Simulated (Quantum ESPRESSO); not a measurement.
# BIr (P-6m2) in Quantum ESPRESSO: notebook

Runs on BIr. Level: LDA. Tasks: single point, equation of state.

Program: Quantum ESPRESSO 7.5. These are calculated values, not measurements. Logs are shortened: lines on timing, memory, paths and dates and some standing lists are left out, and cuts for length are marked.

### Step 1. The structure

Symmetry: P-6m2, No. 187, hexagonal system. The conventional cell has a = 3.042 Å, b = 3.042 Å, c = 2.703 Å, α = 90.00°, β = 90.00°, γ = 120.00°. Ir (site symmetry -6m2) has 6 B at 2.22 Å as nearest neighbours. B (site symmetry -6m2) is surrounded by 6 Ir at 2.22 Å.

The cell comes from a database or a generator and needn't be the stable form of this composition.

### Step 2. Single point, LDA, 10.18 Å³/atom

File pw.in:

```
&CONTROL
  calculation = 'scf'
  prefix = 'pwscf'
  outdir = './tmp'
  pseudo_dir = './pseudo'
  tstress = .true.
  disk_io = 'nowf'
/
&SYSTEM
  ibrav = 0
  nat = 2
  ntyp = 2
  ecutwfc = 45
  ecutrho = 360
  nbnd = 15
  occupations = 'smearing'
  smearing = 'fd'
  degauss = 0.00367493
/
&ELECTRONS
  conv_thr = 4d-10
  electron_maxstep = 120
  mixing_beta = 0.5
/
ATOMIC_SPECIES
Ir   192.2170 ir_lda_v1.2.uspp.F.UPF
B     10.8100 b_lda_v1.4.uspp.F.UPF
CELL_PARAMETERS angstrom
   2.9800068156    0.0000000000    0.0000000000
  -1.4900034078    2.5807616057    0.0000000000
   0.0000000000    0.0000000000    2.6477941271
ATOMIC_POSITIONS crystal
Ir     0.6666666667    0.3333333333    0.0000000000
B      0.0000000000    0.0000000000    0.5000000000
K_POINTS automatic
10 10 10 0 0 0
```

Potentials or basis: GBRV 1.5 LDA.

On the command line:

```sh
OMP_NUM_THREADS=1 mpirun -n 2 pw.x -nk 2 -in pw.in > pw.out
```

pw.out:

```text
This program is part of the open-source Quantum ESPRESSO suite
     for quantum simulation of materials; please cite
         "P. Giannozzi et al., J. Phys.:Condens. Matter 21 395502 (2009);
         "P. Giannozzi et al., J. Phys.:Condens. Matter 29 465901 (2017);
         "P. Giannozzi et al., J. Chem. Phys. 152 154105 (2020);
     in publications or presentations arising from this work. More details at

     Message from routine setup:
     using ibrav=0 with symmetry is DISCOURAGED, use correct ibrav instead

     K-points division:     npool     =       2
     Subspace diagonalization in iterative solution of the eigenvalue problem:
     a serial algorithm will be used

     G-vector sticks info
     --------------------
     sticks:   dense  smooth     PW     G-vecs:    dense   smooth      PW
     Sum         769     385    121                15811     5601    1009

     Using Slab Decomposition

     bravais-lattice index     =            0
     lattice parameter (alat)  =       5.6314  a.u.
     unit-cell volume          =     137.4187 (a.u.)^3
     number of atoms/cell      =            2
     number of atomic types    =            2
     number of electrons       =        18.00
     number of Kohn-Sham states=           15
     kinetic-energy cutoff     =      45.0000  Ry
     charge density cutoff     =     360.0000  Ry
     scf convergence threshold =      4.0E-10
     mixing beta               =       0.5000
     number of iterations used =            8  plain     mixing
     Exchange-correlation=  SLA  PZ   NOGX NOGC
                           (   1   1   0   0   0   0   0)

     celldm(1)=   5.631397  celldm(2)=   0.000000  celldm(3)=   0.000000
     celldm(4)=   0.000000  celldm(5)=   0.000000  celldm(6)=   0.000000

     crystal axes: (cart. coord. in units of alat)
               a(1) = (   1.000000   0.000000   0.000000 )
               a(2) = (  -0.500000   0.866025   0.000000 )
               a(3) = (   0.000000   0.000000   0.888519 )

     reciprocal axes: (cart. coord. in units 2 pi/alat)
               b(1) = (  1.000000  0.577350 -0.000000 )
               b(2) = (  0.000000  1.154701  0.000000 )
               b(3) = (  0.000000 -0.000000  1.125468 )

     PseudoPot. # 1 for Ir read from file:
     ir_lda_v1.2.uspp.F.UPF
     Pseudo is Ultrasoft + core correction, Zval = 15.0
     Generated by new atomic code, or converted to UPF format
     Using radial grid of  983 points,  7 beta functions with:
                l(1) =   0
                l(2) =   0
                l(3) =   1
                l(4) =   1
                l(5) =   1
                l(6) =   2
                l(7) =   2
     Q(r) pseudized with  8 coefficients,  rinner =    1.400   1.400   1.400
                                                       1.400   1.400

     PseudoPot. # 2 for B  read from file:
     b_lda_v1.4.uspp.F.UPF
     Pseudo is Ultrasoft + core correction, Zval =  3.0
     Generated by new atomic code, or converted to UPF format
     Using radial grid of  781 points,  4 beta functions with:
                l(1) =   0
                l(2) =   0
                l(3) =   1
                l(4) =   1
     Q(r) pseudized with  8 coefficients,  rinner =    1.100   1.100   1.100

     atomic species   valence    mass     pseudopotential
     Ir               15.00   192.21700     Ir( 1.00)
     B                 3.00    10.81000     B ( 1.00)

     12 Sym. Ops. (no inversion) found

   Cartesian axes

     site n.     atom                  positions (alat units)
         1        Ir     tau(   1) = (   0.5000000   0.2886751   0.0000000  )
         2        B      tau(   2) = (   0.0000000   0.0000000   0.4442597  )

     number of k points=    84  Fermi-Dirac smearing, width (Ry)=  0.0037
                       cart. coord. in units 2pi/alat
        k(    1) = (   0.0000000   0.0000000   0.0000000), wk =   0.0020000
        k(    2) = (   0.0000000   0.0000000   0.1125468), wk =   0.0040000
        k(    3) = (   0.0000000   0.0000000   0.2250935), wk =   0.0040000
        k(    4) = (   0.0000000   0.0000000   0.3376403), wk =   0.0040000
        k(    5) = (   0.0000000   0.0000000   0.4501871), wk =   0.0040000
        k(    6) = (   0.0000000   0.0000000  -0.5627339), wk =   0.0020000
[... 76 lines left out ...]
        k(   83) = (   0.3000000   0.5196152   0.4501871), wk =   0.0240000
        k(   84) = (   0.3000000   0.5196152  -0.5627339), wk =   0.0120000

     Dense  grid:    15811 G-vectors     FFT dimensions: (  36,  36,  32)

     Smooth grid:     5601 G-vectors     FFT dimensions: (  25,  25,  24)

     Initial potential from superposition of free atoms

     starting charge      17.4997, renormalised to      18.0000

     negative rho (up, down):  3.653E-01 0.000E+00
     Starting wfcs are   16 randomized atomic wfcs

     Self-consistent Calculation

     iteration #  1     ecut=    45.00 Ry     beta= 0.50
     Davidson diagonalization with overlap
     ethr =  1.00E-02,  avg # of iterations =  4.6

     negative rho (up, down):  3.056E-01 0.000E+00

     total energy              =    -187.44382561 Ry
     estimated scf accuracy    <       2.15662345 Ry

     iteration #  2     ecut=    45.00 Ry     beta= 0.50
     Davidson diagonalization with overlap
     ethr =  1.00E-02,  avg # of iterations =  2.0

     negative rho (up, down):  3.204E-01 0.000E+00

     total energy              =    -188.12853168 Ry
     estimated scf accuracy    <       1.01245507 Ry

     iteration #  3     ecut=    45.00 Ry     beta= 0.50
     Davidson diagonalization with overlap
     ethr =  5.62E-03,  avg # of iterations =  1.0

     negative rho (up, down):  3.150E-01 0.000E+00

     total energy              =    -188.29452484 Ry
     estimated scf accuracy    <       0.00909849 Ry

     iteration #  4     ecut=    45.00 Ry     beta= 0.50
     Davidson diagonalization with overlap
     ethr =  5.05E-05,  avg # of iterations =  4.8
[... 28 lines left out ...]
     negative rho (up, down):  3.115E-01 0.000E+00

     total energy              =    -188.29600551 Ry
     estimated scf accuracy    <       0.00000009 Ry

     iteration #  8     ecut=    45.00 Ry     beta= 0.50
     Davidson diagonalization with overlap
     ethr =  5.06E-10,  avg # of iterations =  2.6

     negative rho (up, down):  3.115E-01 0.000E+00

     total energy              =    -188.29600552 Ry
     estimated scf accuracy    <       0.00000002 Ry

     iteration #  9     ecut=    45.00 Ry     beta= 0.50
     Davidson diagonalization with overlap
     ethr =  1.06E-10,  avg # of iterations =  1.7

     negative rho (up, down):  3.115E-01 0.000E+00

     End of self-consistent calculation

          k = 0.0000 0.0000 0.0000 (   671 PWs)   bands (ev):

   -28.8399 -28.7208 -28.7208   7.2704  14.0647  15.5288  15.5288  19.9235
    19.9235  23.6830  26.9237  26.9237  29.2832  32.1467  35.4078

          k = 0.0000 0.0000 0.1125 (   689 PWs)   bands (ev):

   -28.8970 -28.7153 -28.7153   7.5382  14.2336  15.6378  15.6378  19.4347
    19.4347  23.1967  27.1876  27.1876  29.3871  32.1478  35.4806

          k = 0.0000 0.0000 0.2251 (   701 PWs)   bands (ev):

   -29.0448 -28.7011 -28.7011   8.2885  14.5804  15.9330  15.9330  18.4205
    18.4205  22.2722  27.2887  27.2887  29.6586  32.1496  36.2862

          k = 0.0000 0.0000 0.3376 (   695 PWs)   bands (ev):

   -29.2240 -28.6834 -28.6834   9.3876  14.5891  16.2753  16.2753  17.5265
    17.5265  21.8977  26.7055  26.7055  30.0496  32.1511  37.5846

          k = 0.0000 0.0000 0.4502 (   694 PWs)   bands (ev):

   -29.3663 -28.6691 -28.6691  10.6494  13.8746  16.2911  16.2911  17.2587
    17.2587  22.4325  25.9509  25.9509  30.5178  32.1529  36.0021

          k = 0.0000 0.0000-0.5627 (   694 PWs)   bands (ev):

   -29.4200 -28.6636 -28.6636  11.4976  13.1484  16.1670  16.1670  17.3288
    17.3288  22.8931  25.6204  25.6204  30.8261  32.1547  34.8382
[... 101 lines left out ...]
          k = 0.0000 0.4619 0.2251 (   697 PWs)   bands (ev):

   -29.0162 -28.9233 -28.7564  10.9546  13.3414  15.2356  16.7800  17.5669
    19.5815  22.4114  25.2698  26.7164  31.6742  32.1751  34.2966

          k = 0.0000 0.4619 0.3376 (   698 PWs)   bands (ev):

   -29.1922 -28.9024 -28.7375  11.3311  13.2013  15.7121  16.1030  18.0487
    19.7673  22.4402  26.4007  27.0123  30.1138  32.1569  34.2042

          k = 0.0000 0.4619 0.4502 (   697 PWs)   bands (ev):

   -29.3320 -28.8853 -28.7222  11.3165  13.3380  15.0153  17.0745  18.4693
    19.9313  22.3665  26.7370  28.5097  28.9388  32.1551  33.0705

          k = 0.0000 0.4619-0.5627 (   700 PWs)   bands (ev):

   -29.3848 -28.8788 -28.7163  11.2467  13.4574  14.7751  17.5222  18.5389
    19.9963  22.4683  27.0329  28.5371  29.2029  32.1367  32.1571

          k = 0.0000-0.5774 0.0000 (   712 PWs)   bands (ev):

   -28.9702 -28.8124 -28.7834  10.6551  13.1460  15.1960  16.9139  19.2928
    19.4862  21.4556  22.0066  28.3828  32.1411  32.7142  33.7745

          k = 0.0000-0.5774 0.1125 (   708 PWs)   bands (ev):

   -28.9637 -28.8683 -28.7775  10.8906  13.1791  14.9146  17.3869  18.1466
    19.8548  21.4825  22.9920  27.8368  32.1363  32.7440  33.8410

          k = 0.0000-0.5774 0.2251 (   690 PWs)   bands (ev):

   -29.0131 -28.9464 -28.7622  11.3927  12.9985  15.0916  16.7508  18.2112
    20.0386  21.5281  24.8184  26.8460  31.6119  32.1699  34.5384

          k = 0.0000-0.5774 0.3376 (   696 PWs)   bands (ev):

   -29.1888 -28.9251 -28.7432  11.5381  12.9413  15.6220  16.1019  19.0264
    20.2063  21.5182  26.1725  26.7683  30.2843  32.1571  33.9958

          k = 0.0000-0.5774 0.4502 (   696 PWs)   bands (ev):

   -29.3283 -28.9078 -28.7278  11.2525  13.2883  14.9035  17.1556  19.6857
    20.3383  21.5016  26.3460  28.5962  29.0131  32.1509  32.3191

          k = 0.0000-0.5774-0.5627 (   700 PWs)   bands (ev):

   -29.3811 -28.9011 -28.7219  11.1089  13.4683  14.6578  17.5622  19.9187
    20.3890  21.5595  27.5247  27.5713  29.5902  31.3584  32.1562

          k = 0.1000 0.1732 0.0000 (   694 PWs)   bands (ev):

   -28.8325 -28.7868 -28.7394   7.9946  14.0890  15.1292  16.2043  18.7070
    19.7799  25.2206  25.4257  25.6849  30.9354  32.1449  34.1808

          k = 0.1000 0.1732 0.1125 (   692 PWs)   bands (ev):

   -28.8894 -28.7811 -28.7338   8.2542  14.2765  15.2436  16.2537  18.2120
    19.2600  24.8317  25.7989  26.1620  31.0487  32.1451  33.9583

          k = 0.1000 0.1732 0.2251 (   698 PWs)   bands (ev):

   -29.0364 -28.7660 -28.7192   8.9698  14.6942  15.4805  16.3044  17.3984
    18.3010  23.7632  26.4801  26.8989  31.3001  32.1477  33.6866

          k = 0.1000 0.1732 0.3376 (   694 PWs)   bands (ev):

   -29.2146 -28.7473 -28.7012   9.9896  14.5256  15.6530  16.3465  17.1131
    17.8361  22.9038  26.3841  27.1489  31.4651  32.1554  34.3807

          k = 0.1000 0.1732 0.4502 (   701 PWs)   bands (ev):

   -29.3561 -28.7322 -28.6865  11.1531  13.5132  15.7282  16.4652  17.1393
    17.9443  22.8152  25.8575  26.9127  31.6690  32.1629  35.5535

          k = 0.1000 0.1732-0.5627 (   700 PWs)   bands (ev):
[... 194 lines left out ...]
          k = 0.3000 0.5196 0.2251 (   708 PWs)   bands (ev):

   -29.0097 -28.8949 -28.8473  11.9532  13.9160  14.5690  15.8439  17.4312
    20.1535  22.2867  23.8144  28.1995  32.1295  33.1240  34.2531

          k = 0.3000 0.5196 0.3376 (   704 PWs)   bands (ev):

   -29.1850 -28.8744 -28.8270  11.9241  13.4137  14.9830  16.1944  17.5064
    20.5902  23.4851  25.2149  27.3941  30.7770  32.1654  32.7702

          k = 0.3000 0.5196 0.4502 (   702 PWs)   bands (ev):

   -29.3243 -28.8577 -28.8105  11.8032  12.9242  14.4909  17.5825  18.3180
    20.9496  24.2030  26.4459  27.2313  28.7314  30.7585  32.1610

          k = 0.3000 0.5196-0.5627 (   704 PWs)   bands (ev):

   -29.3769 -28.8513 -28.8042  11.7305  12.7584  14.3368  17.7129  19.3449
    21.0433  24.4097  26.5500  27.7162  28.6123  29.0008  32.1592

     the Fermi energy is    21.0384 ev

!    total energy              =    -188.29600553 Ry
     estimated scf accuracy    <          1.0E-10 Ry
     smearing contrib. (-TS)   =      -0.00065410 Ry
     internal energy E=F+TS    =    -188.29535143 Ry

     The total energy is F=E-TS. E is the sum of the following terms:
     one-electron contribution =     -16.21315323 Ry
     hartree contribution      =      23.02257268 Ry
     xc contribution           =     -53.38644557 Ry
     ewald contribution        =    -141.71832531 Ry

     convergence has been achieved in   9 iterations

     Computing stress (Cartesian axis) and pressure

     negative rho (up, down):  3.115E-01 0.000E+00
          total   stress  (Ry/bohr**3)                   (kbar)     P=      112.68
   0.00060290   0.00000000   0.00000000           88.69        0.00        0.00
   0.00000000   0.00060290  -0.00000000            0.00       88.69       -0.00
   0.00000000  -0.00000000   0.00109209            0.00       -0.00      160.65

=------------------------------------------------------------------------------=
   JOB DONE.
=------------------------------------------------------------------------------=
```

It took 7.3 s on 2 MPI ranks of Arm Neoverse V1, shared host; peak memory 0.16 GiB.

What came out:

```yaml
Free_energy: -2561.8977 eV
Pressure: 11.3 GPa
Band_gap_on_the_k_mesh: none (metal or under the smearing width)
```

### Step 3. Single point, LDA, 10.40 Å³/atom

Changes to pw.in since step 2:

```diff
@@ -28,5 +28,5 @@
 CELL_PARAMETERS angstrom
-   2.9800068156    0.0000000000    0.0000000000
-  -1.4900034078    2.5807616057    0.0000000000
-   0.0000000000    0.0000000000    2.6477941271
+   3.0009934705    0.0000000000    0.0000000000
+  -1.5004967353    2.5989365820    0.0000000000
+   0.0000000000    0.0000000000    2.6664411790
 ATOMIC_POSITIONS crystal
```

Potentials or basis: GBRV 1.5 LDA.

On the command line:

```sh
OMP_NUM_THREADS=1 mpirun -n 2 pw.x -nk 2 -in pw.in > pw.out
```

Run time: 7.3 s. Hardware: 2 MPI ranks of Arm Neoverse V1, shared host; peak memory 0.18 GiB.

It converged, with:

```
Free energy            : -2561.9175 eV
Pressure               : 3.3 GPa
Band gap on the k mesh : none (metal or under the smearing width)
```

### Step 4. Single point, LDA, 10.61 Å³/atom

Changes to pw.in since step 3:

```diff
@@ -28,5 +28,5 @@
 CELL_PARAMETERS angstrom
-   3.0009934705    0.0000000000    0.0000000000
-  -1.5004967353    2.5989365820    0.0000000000
-   0.0000000000    0.0000000000    2.6664411790
+   3.0216906313    0.0000000000    0.0000000000
+  -1.5108453156    2.6168608490    0.0000000000
+   0.0000000000    0.0000000000    2.6848310096
 ATOMIC_POSITIONS crystal
```

On the command line:

```sh
OMP_NUM_THREADS=1 mpirun -n 2 pw.x -nk 2 -in pw.in > pw.out
```

Run time: 8 s. Hardware: 2 MPI ranks of Arm Neoverse V1, shared host; peak memory 0.18 GiB.

The run converged. Its results:

```yaml
Free_energy: -2561.9168 eV
Pressure: -3.9 GPa
Band_gap_on_the_k_mesh: none (metal or under the smearing width)
```

### Step 5. Single point, LDA, 10.83 Å³/atom

Changes to pw.in since step 4:

```diff
@@ -28,5 +28,5 @@
 CELL_PARAMETERS angstrom
-   3.0216906313    0.0000000000    0.0000000000
-  -1.5108453156    2.6168608490    0.0000000000
-   0.0000000000    0.0000000000    2.6848310096
+   3.0421080792    0.0000000000    0.0000000000
+  -1.5210540396    2.6345428776    0.0000000000
+   0.0000000000    0.0000000000    2.7029723100
 ATOMIC_POSITIONS crystal
```

On the command line:

```sh
OMP_NUM_THREADS=1 mpirun -n 2 pw.x -nk 2 -in pw.in > pw.out
```

Run time: 8.1 s. Hardware: 2 MPI ranks of Arm Neoverse V1, shared host; peak memory 0.18 GiB.

Results (log left out):

```
Free energy            : -2561.8978 eV
Pressure               : -10.3 GPa
Band gap on the k mesh : none (metal or under the smearing width)
```

### Step 6. Single point, LDA, 11.05 Å³/atom

Changes to pw.in since step 5:

```diff
@@ -28,5 +28,5 @@
 CELL_PARAMETERS angstrom
-   3.0421080792    0.0000000000    0.0000000000
-  -1.5210540396    2.6345428776    0.0000000000
-   0.0000000000    0.0000000000    2.7029723100
+   3.0622550775    0.0000000000    0.0000000000
+  -1.5311275387    2.6519906899    0.0000000000
+   0.0000000000    0.0000000000    2.7208733106
 ATOMIC_POSITIONS crystal
```

Potentials or basis: GBRV 1.5 LDA.

On the command line:

```sh
OMP_NUM_THREADS=1 mpirun -n 2 pw.x -nk 2 -in pw.in > pw.out
```

Run time: 8.7 s. Hardware: 2 MPI ranks of Arm Neoverse V1, shared host; peak memory 0.18 GiB.

It converged, with:

```
Free energy            : -2561.8625 eV
Pressure               : -16.0 GPa
Band gap on the k mesh : none (metal or under the smearing width)
```

### Step 7. Single point, LDA, 11.26 Å³/atom

Changes to pw.in since step 6:

```diff
@@ -28,5 +28,5 @@
 CELL_PARAMETERS angstrom
-   3.0622550775    0.0000000000    0.0000000000
-  -1.5311275387    2.6519906899    0.0000000000
-   0.0000000000    0.0000000000    2.7208733106
+   3.0821404079    0.0000000000    0.0000000000
+  -1.5410702039    2.6692118912    0.0000000000
+   0.0000000000    0.0000000000    2.7385418141
 ATOMIC_POSITIONS crystal
```

On the command line:

```sh
OMP_NUM_THREADS=1 mpirun -n 2 pw.x -nk 2 -in pw.in > pw.out
```

Run time: 9.3 s. Hardware: 2 MPI ranks of Arm Neoverse V1, shared host; peak memory 0.18 GiB.

It converged, with:

| Quantity | Value |
| --- | --- |
| Free energy | -2561.8126 eV |
| Pressure | -21.1 GPa |
| Band gap on the k mesh | none (metal or under the smearing width) |

### Step 8. Single point, LDA, 11.48 Å³/atom

Changes to pw.in since step 7:

```diff
@@ -28,5 +28,5 @@
 CELL_PARAMETERS angstrom
-   3.0821404079    0.0000000000    0.0000000000
-  -1.5410702039    2.6692118912    0.0000000000
-   0.0000000000    0.0000000000    2.7385418141
+   3.1017724047    0.0000000000    0.0000000000
+  -1.5508862024    2.6862136992    0.0000000000
+   0.0000000000    0.0000000000    2.7559852259
 ATOMIC_POSITIONS crystal
```

On the command line:

```sh
OMP_NUM_THREADS=1 mpirun -n 2 pw.x -nk 2 -in pw.in > pw.out
```

Wall time 9 s (2 MPI ranks of Arm Neoverse V1, shared host); peak memory 0.18 GiB.

The run converged. Its results:

```yaml
Free_energy: -2561.7497 eV
Pressure: -25.6 GPa
Band_gap_on_the_k_mesh: none (metal or under the smearing width)
```

### Step 9. Equation of state, LDA

Potentials or basis: GBRV 1.5 LDA.

No new run: the results of the series are fitted here.

What came out:

| Property | Result |
| --- | --- |
| Equilibrium volume | 10.50 Å³/atom |
| Bulk modulus at fixed shape and positions | 348 GPa |
| Pressure derivative of the bulk modulus | 4.5 |

Energy against volume, from the lowest point:
| volume (Å³/atom) | energy (meV/atom) |
| --- | --- |
| 10.182 | 9.91 |
| 10.398 | 0.00 |
| 10.615 | 0.35 |
| 10.832 | 9.83 |
| 11.048 | 27.48 |
| 11.265 | 52.43 |
| 11.481 | 83.91 |

Caveat: the cell was scaled at fixed shape and fractional positions, which overstates the stiffness of a crystal with free parameters, most of all of layers and chains. The run has no spin-orbit coupling, so splittings on Ir are missing.
